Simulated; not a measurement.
# RbFeF3: varying the input, part 2 of 2

The task: vary one input for RbFeF3 at random, run each variation, and where one fails, undo its changes one group at a time.

DFT PBE, scalar-relativistic, plane waves, PAW for the reference; the trials change it, as their inputs show. Earlier steps stand in the parts before.

These settings were drawn at random to show what each does; none of the numbers is a converged property of the crystal.

The input of step 2, to which the differences refer:

```yaml
crystal:
  lattice:
    - [4.220695, 0.0, 0.0]
    - [0.0, 4.220695, 0.0]
    - [0.0, 0.0, 4.220695]
  atoms:
    - { symbol: Rb, position: [0.0, 0.0, 0.0] }
    - { symbol: Fe, position: [0.5, 0.5, 0.5], spin: 4.0 }
    - { symbol: F, position: [0.0, 0.5, 0.5] }
    - { symbol: F, position: [0.5, 0.0, 0.5] }
    - { symbol: F, position: [0.5, 0.5, 0.0] }
basis:
  ecutwfc: 420
kpoints:
  mp_grid: { grid: [4, 4, 4] }
hamiltonian:
  xc: pbe
scf:
  occupations: { method: gaussian, width: 0.1 }
  lower_state_search: "off"
output:
  forces: true
  stress: true
  eigenvalues: true
  populations: true
magnetization:
  spin_polarized: true
```

**6. Trial 4**

Edit input.yaml of step 2 so:

```diff
@@ -7,3 +7,3 @@
     - { symbol: Rb, position: [0.0, 0.0, 0.0] }
-    - { symbol: Fe, position: [0.5, 0.5, 0.5], spin: 4.0 }
+    - { symbol: Fe, position: [0.5, 0.5, 0.5], spin: 3.79 }
     - { symbol: F, position: [0.0, 0.5, 0.5] }
@@ -11,4 +11,3 @@
     - { symbol: F, position: [0.5, 0.5, 0.0] }
-basis:
-  ecutwfc: 420
+basis: {}
 kpoints:
@@ -16,3 +15,3 @@
 hamiltonian:
-  xc: pbe
+  xc: pbesol
 scf:
@@ -20,2 +19,3 @@
   lower_state_search: "off"
+  n_extra_bands: 1
 output:
```

The run is started by

```
> dft run input.yaml --threads 1 --pin off --max-ram 1331MiB --backend cpu --events-out ev --progress --plain --runs-dir out
```

Output:

```text
Error: inconsistent input (scf.n_extra_bands): n_bands = 24 cannot host the net starting moment |Σ_I m_I| = 3.7900 μB: with N_el = 46 the majority spin channel must hold (N_el + |M|)/2 = 24.8950 electrons at no more than one per band — at least 25 bands (24 bands cap the reachable moment at 2·n_bands − N_el = 2.0000 μB); raise scf.n_extra_bands until at least 25 bands are solved (omitted, it auto-derives to 30) or lower the seeds (crystal.atoms[].spin / magnetization.per_species / magnetization.initial_magnetization)
```

Wall time 0.51 s (1 thread, shared host); peak memory 0.09 GiB.

The program refuses the input.

**7. Trial 4, with the band count set back**

Edit input.yaml of step 6 so:

```diff
@@ -19,3 +19,2 @@
   lower_state_search: "off"
-  n_extra_bands: 1
 output:
```

The run is started by

```
> dft run input.yaml --threads 1 --pin off --max-ram 1331MiB --backend cpu --events-out ev --progress --plain --runs-dir out
```

Output:

```text
Warning: RAYON_NUM_THREADS=1 ignored (pool sized by the plan → 1); use --threads N
Engine: dft, x86_64-unknown-linux-gnu
Pseudopotentials: kind: paw
Pseudopotential: Rb, paw, valence charge 9, recommended cutoff 420 eV (normal), Rb.paw
Pseudopotential: Fe, paw, valence charge 16, recommended cutoff 420 eV (normal), Fe.paw
Pseudopotential: F, paw, valence charge 7, recommended cutoff 420 eV (normal), F.paw
Functional definition: PBEsol
  exchange = pbesol_x
  correlation = pbesol_c
Crystal: 5 atoms, lattice volume = 75.189 Å³
Basis set: ecut = 420 eV, 1419 PW (Γ), exchange–correlation on 60×60×60 points (8 copies of the dense FFT grid, shifted against one another)
Bands: 30, of which v1, the nominal top of the filled ones, is band 23 counted from 1 (22 counted from 0)
Symmetry: 48 space group operations
Space group: Pm-3m (ITA 221), of the structure as read, at distance tolerance 4.2e-5 Å
Magnetic group: BNS 221.92 (UNI 1594), of the structure as read, at distance tolerance 4.2e-5 Å
k-points: 10 of 64
Non-local potential: Rb, projectors of the file, l = 0: 3, l = 1: 2, l = 2: 2
Non-local potential: Fe, projectors of the file, l = 0: 3, l = 1: 2, l = 2: 3, l = 3: 1
Non-local potential: F, projectors of the file, l = 0: 2, l = 1: 2, l = 2: 1
PAW form: soft (Blöchl's): semilocal exchange-correlation on the pseudo side does not see the compensation charge
PAW frozen core: Rb, regenerated for the run's functional, and the local potential with it (the file was generated under x = pbe(κ = 0.804, μ = 0.2195149727645171), c = pbe(β = 0.06672455060314922))
PAW frozen core: Fe, regenerated for the run's functional, and the local potential with it (the file was generated under x = pbe(κ = 0.804, μ = 0.2195149727645171), c = pbe(β = 0.06672455060314922))
PAW frozen core: F, regenerated for the run's functional, and the local potential with it (the file was generated under x = pbe(κ = 0.804, μ = 0.2195149727645171), c = pbe(β = 0.06672455060314922))
PAW one-centre angular grid: Rb, 110 points (default); XC on 64 Gauss nodes
PAW one-centre angular grid: Fe, 590 points (default); XC on 64 Gauss nodes
PAW one-centre angular grid: F, 110 points (default); XC on 64 Gauss nodes
Initial density: superposition of atomic densities (chi_scale 0.1, normalization cell, long waves kept (reshape's long-wave potential 0.00 eV rms))
Starting moments: Σ|m| = 3.79 μB on 1 of 5 sites
Initial wavefunctions: pseudopotential atomic-orbital guess
Functional: x = pbesol(κ = 0.804, μ = 0.12345679012345678), c = pbesol(β = 0.046)
SCF iter   1: F=—  HF=-10090.815327 eV  |F-HF|=—  |Δ(HF+E_count)|=         —  Δρ=4.09e-1 (↑1.76e-1 ↓4.09e-1)  dr2=2.21e2  dr2_m=1.52e1  M=0.446 μB ∫|m|=0.476 μB  β_m=0.30  ethr=3.10e-3  ⟨swp⟩=6.2  Hψ=2581  notcnv=0
preconditioner: auto → Kerker (q_TF=auto, 2.514 Å⁻¹)  [metal: Δε(μ)=0.034 eV  Ē_g=13.019 eV  σ=0.100 eV  W_gap=0.19  n_scr=18 (ndim 8)  ℏωp=25.7 eV  f_vac=0.009  D(μ)=10.42/eV (n_scr^D=170)]
spin=Collinear: Kerker preconditioning applied to the charge; magnetization (m = ρ↑ − ρ↓) channel mixes plain (no charge-response kernel on spin).
SCF iter   2: F=—  HF=-10073.026150 eV  |F-HF|=—  |Δ(HF+E_count)|=    1.78e1  Δρ=9.39e-2 (↑7.62e-2 ↓9.39e-2)  dr2=1.20e1  dr2_m=2.38e-1  M=4.238 μB ∫|m|=4.244 μB  β_m=0.30  ethr=3.10e-3  ⟨swp⟩=4.0  Hψ=1943  notcnv=0  defer=24
SCF iter   3: F=—  HF=-10070.336192 eV  |F-HF|=—  |Δ(HF+E_count)|=    2.69e0  Δρ=4.22e-2 (↑3.00e-2 ↓4.22e-2)  dr2=2.17e0  dr2_m=1.15e-1  M=4.029 μB ∫|m|=4.032 μB  β_m=0.30  ethr=3.10e-3  ⟨swp⟩=3.1  Hψ=1381  notcnv=0  defer=26
Mixer restart at iter 3: flushing history
spin-set hold released at iteration 3 (the charge has settled, or the pull on large starting moments outlasts its swing): the magnetisation degrees of freedom join the quasi-Newton model from the next iteration; the mixer history was flushed
SCF iter   4: F=—  HF=-10070.015843 eV  |F-HF|=—  |Δ(HF+E_count)|=   3.20e-1  Δρ=2.32e-2 (↑1.54e-2 ↓2.32e-2)  dr2=8.02e-1  dr2_m=7.58e-2  M=4.000 μB ∫|m|=4.007 μB  β_m=0.44  ethr=3.10e-3  ⟨swp⟩=2.2  Hψ=1037  notcnv=0  defer=26
SCF iter   5: F=—  HF=-10070.032923 eV  |F-HF|=—  |Δ(HF+E_count)|=   1.71e-2  Δρ=1.02e-2 (↑7.36e-3 ↓1.02e-2)  dr2=2.93e-1  dr2_m=1.73e-2  M=4.000 μB ∫|m|=4.011 μB  β_m=0.70  ethr=1.74e-3  ⟨swp⟩=2.8  Hψ=985  notcnv=0  defer=28
SCF iter   6: F=—  HF=-10069.985147 eV  |F-HF|=—  |Δ(HF+E_count)|=   4.78e-2  Δρ=2.93e-3 (↑2.93e-3 ↓2.67e-3)  dr2=4.00e-2  dr2_m=6.99e-4  M=4.000 μB ∫|m|=4.020 μB  β_m=0.85  ethr=6.36e-4  ⟨swp⟩=3.0  Hψ=1193  notcnv=0  defer=26
SCF iter   7: F=—  HF=-10069.980473 eV  |F-HF|=—  |Δ(HF+E_count)|=   4.67e-3  Δρ=1.50e-3 (↑1.50e-3 ↓1.32e-3)  dr2=9.40e-3  dr2_m=3.02e-5  M=4.000 μB ∫|m|=4.019 μB  β_m=0.93  ethr=8.69e-5  ⟨swp⟩=2.2  Hψ=935  notcnv=0  defer=27
SCF iter   8: F=—  HF=-10069.977609 eV  |F-HF|=—  |Δ(HF+E_count)|=   2.86e-3  Δρ=1.11e-3 (↑1.11e-3 ↓8.45e-4)  dr2=1.78e-3  dr2_m=7.21e-5  M=4.000 μB ∫|m|=4.019 μB  β_m=0.79  ethr=2.04e-5  ⟨swp⟩=2.1  Hψ=1048  notcnv=0  defer=27
SCF iter   9: F=—  HF=-10069.977123 eV  |F-HF|=—  |Δ(HF+E_count)|=   4.85e-4  Δρ=2.92e-4 (↑2.52e-4 ↓2.92e-4)  dr2=1.94e-4  dr2_m=5.72e-6  M=4.000 μB ∫|m|=4.019 μB  β_m=0.89  ethr=3.86e-6  ⟨swp⟩=2.0  Hψ=912  notcnv=0  defer=27
SCF iter  10: F=—  HF=-10069.977231 eV  |F-HF|=—  |Δ(HF+E_count)|=   1.07e-4  Δρ=1.33e-4 (↑1.33e-4 ↓1.14e-4)  dr2=6.69e-5  dr2_m=3.55e-7  M=4.000 μB ∫|m|=4.019 μB  β_m=0.95  ethr=4.22e-7  ⟨swp⟩=2.6  Hψ=1015  notcnv=0  defer=27
SCF iter  11: F=—  HF=-10069.976985 eV  |F-HF|=—  |Δ(HF+E_count)|=   2.45e-4  Δρ=3.92e-5 (↑3.92e-5 ↓3.19e-5)  dr2=3.48e-6  dr2_m=6.76e-8  M=4.000 μB ∫|m|=4.019 μB  β_m=0.97  ethr=1.46e-7  ⟨swp⟩=2.1  Hψ=929  notcnv=0  defer=27
SCF iter  12: F=—  HF=-10069.976991 eV  |F-HF|=—  |Δ(HF+E_count)|=   5.33e-6  Δρ=9.28e-6 (↑7.89e-6 ↓9.28e-6)  dr2=1.29e-7  dr2_m=7.58e-9  M=4.000 μB ∫|m|=4.019 μB  β_m=0.99  ethr=7.56e-9  ⟨swp⟩=2.0  Hψ=884  notcnv=0  defer=27
SCF iter  13: F=-10069.976991 eV  HF=-10069.976991 eV  |F-HF|=1.11e-8  |Δ(HF+E_count)|=   3.27e-7  Δρ=1.35e-6 (↑1.31e-6 ↓1.35e-6)  dr2=4.47e-9  dr2_m=1.87e-11  M=4.000 μB ∫|m|=4.019 μB  ethr=2.17e-10  ⟨swp⟩=11.2  Hψ=2748  notcnv=0
SCF 1 converged in 13 iterations: F = -10069.976991 eV  dr2 = 4.47e-9
SCF converged after 13 iterations
Magnetization: 4.0000 μB (25.0000 up, 21.0000 down)
Absolute magnetization: 4.0190 μB (∫|ρ↑−ρ↓|, with the PAW one-centre terms)
Spin contamination: 0.0071 ħ² per cell (⟨S²⟩ above its minimum at these occupations)
Per-site moments (μB) at R_I (Å): [(-0.0012525351491671334, 1.2310988480258143), (3.4359165298162098, 0.8705183437500001), (0.08603465646601273, 0.8705183437500001), (0.08603465646601519, 0.8705183437500001), (0.08603465646601507, 0.8705183437500001)]
Free energy (F): -10069.976991 eV
Harris-Foulkes:  -10069.976991 eV  (|F-HF|=1.11e-8)
Internal energy: -10069.953643 eV  (E = F + TS)
E sigma→0 (E₀):  -10069.965317 eV
Entropy (-TS):   -0.023348 eV (-4.670 meV/atom)
Fermi energy:    7.800994 eV
--- Per-component energies (eV) ---
  E_band       = -526.789128
  E_kinetic    = 1147.791959
  E_local      = -5555.012238  (includes V_loc(G=0)·N_el)
  E_nonlocal   = 631.571151
  E_hartree    = 2187.688476
  E_xc         = -477.216046
  E_vxc        = -585.229559  (∫ρ·V_xc dr)
  E_paw        = -4490.964211  (= ΣΔE_a)
  E_vpaw       = -541.293020  (= ΣTr[D̂ρ^β])
  E_aug_tail   = 0.006387  (compensation charges beyond the density's cutoff)
  E_ewald      = -3514.249323
  E_core_change = 0.430200  (= ΣΔE_core)
  E_smearing   = -0.023348  (= −TS)
  E_closure    = 0.000000  (closes the sum)
  Σ components = -10069.976991   (vs F -10069.976991, Δ=0.00e0)
--- Forces (eV/Å), atoms counted from 1 ---
  atom   1  Rb    -0.00000000     0.00000000    -0.00000000
  atom   2  Fe     0.00000000    -0.00000000    -0.00000000
  atom   3  F      0.00000000     0.00000000    -0.00000000
  atom   4  F      0.00000000    -0.00000000     0.00000000
  atom   5  F     -0.00000000     0.00000000     0.00000000
  max |Σ_I F_I| component: 7.97e-29 eV/Å
--- Stress (GPa, compression-positive) ---
       -4.216682       0.000000       0.000000
       -0.000000      -4.216682       0.000000
        0.000000       0.000000      -4.216682
  P = ⅓ Tr σ = -4.2167 GPa (-42.167 kbar)
--- Band table (eV; the first three rows and the last of 20) ---
  k-point 0 ↑: bands = ["-81.8807", "-48.0781", "-48.0781", "-48.0781", "-19.0605", "-16.6324", "-16.2730", "-16.2730", "-3.1851", "-3.1851", "-3.1851", "0.9051", "0.9051", "0.9051", "2.4494", "2.4494", "2.4494", "2.7047", "2.7047", "2.7047", "4.2501", "4.2501", "4.2501", "4.4307", "4.4307", "8.9083", "12.7340", "12.7340", "15.0097", "15.6449"]
  k-point 1 ↑: bands = ["-81.8807", "-48.0786", "-48.0781", "-48.0781", "-19.0312", "-16.6088", "-16.3010", "-16.2706", "-3.1902", "-3.1325", "-3.1325", "0.4207", "0.9060", "0.9060", "2.1700", "2.2169", "2.2169", "2.3548", "2.5655", "2.5655", "4.2564", "4.4324", "4.5669", "4.5669", "5.0681", "9.9459", "13.1869", "13.2047", "15.1769", "15.4361"]
  k-point 2 ↑: bands = ["-81.8807", "-48.0790", "-48.0781", "-48.0781", "-19.0011", "-16.5891", "-16.3257", "-16.2683", "-3.1941", "-3.0777", "-3.0777", "-0.0022", "0.9018", "0.9018", "1.8282", "2.0086", "2.0086", "2.2635", "2.4667", "2.4667", "4.2627", "4.4340", "4.8244", "4.8244", "5.4641", "11.8292", "12.3275", "13.6918", "15.2763", "15.2763"]
  k-point 9 ↓: bands = ["-77.7575", "-44.0408", "-44.0408", "-44.0408", "-18.9500", "-16.1826", "-16.1826", "-16.1826", "-3.4875", "-3.4875", "-3.4875", "-0.4058", "1.2457", "1.2457", "1.8651", "1.8651", "1.8651", "3.0757", "3.0757", "3.0757", "8.2117", "8.2117", "8.2117", "10.0069", "10.0069", "12.7661", "12.7661", "12.7661", "15.9635", "16.7105"]
--- Löwdin populations: 5 sites ---
  site symbol       q [e]    m [muB]
     0     Rb      8.1756     0.0010
     1     Fe     14.6897     3.6767
     2      F      7.6519     0.1059
     3      F      7.6519     0.1059
     4      F      7.6519     0.1059
  spilling = 0.003893 (of n_electrons = 46.000000)
```

It took 10 s on 1 thread of an x86-64 CPU, shared host; peak memory 0.37 GiB.

The run converges in 13 SCF iterations on 10 irreducible k-points: pressure -4.22 GPa, no gap on the mesh, cell moment 4.00 μB.

**8. The trials side by side**

What follows sums up all 2 parts.

```
trial                                                                                              keys drawn  first outcome        set back  last run, energy against the reference (per atom)  its CPU time
    1                                                                 the dispersion correction, the k-points      converged            none                                                n/a         4.9 s
    2                                                    the structure, the wavefunction cutoff, the k-points      converged            none                                           48.1 meV         5.4 s
    3  the Hubbard term, the charge, the wavefunction cutoff, the SCF limits, the k-points, the outputs asked      converged            none                                                n/a         7.2 s
    4                                                 the band count, the wavefunction cutoff, the functional        refused  the band count                                                n/a         9.7 s
```

Of the 4 drawn inputs in this table 3 converged at once. Energies (at zero smearing) are compared only where functional, U, dispersion, potentials, charge, fields and number of atoms are the reference's. Settings here are deliberately varied, not converged.
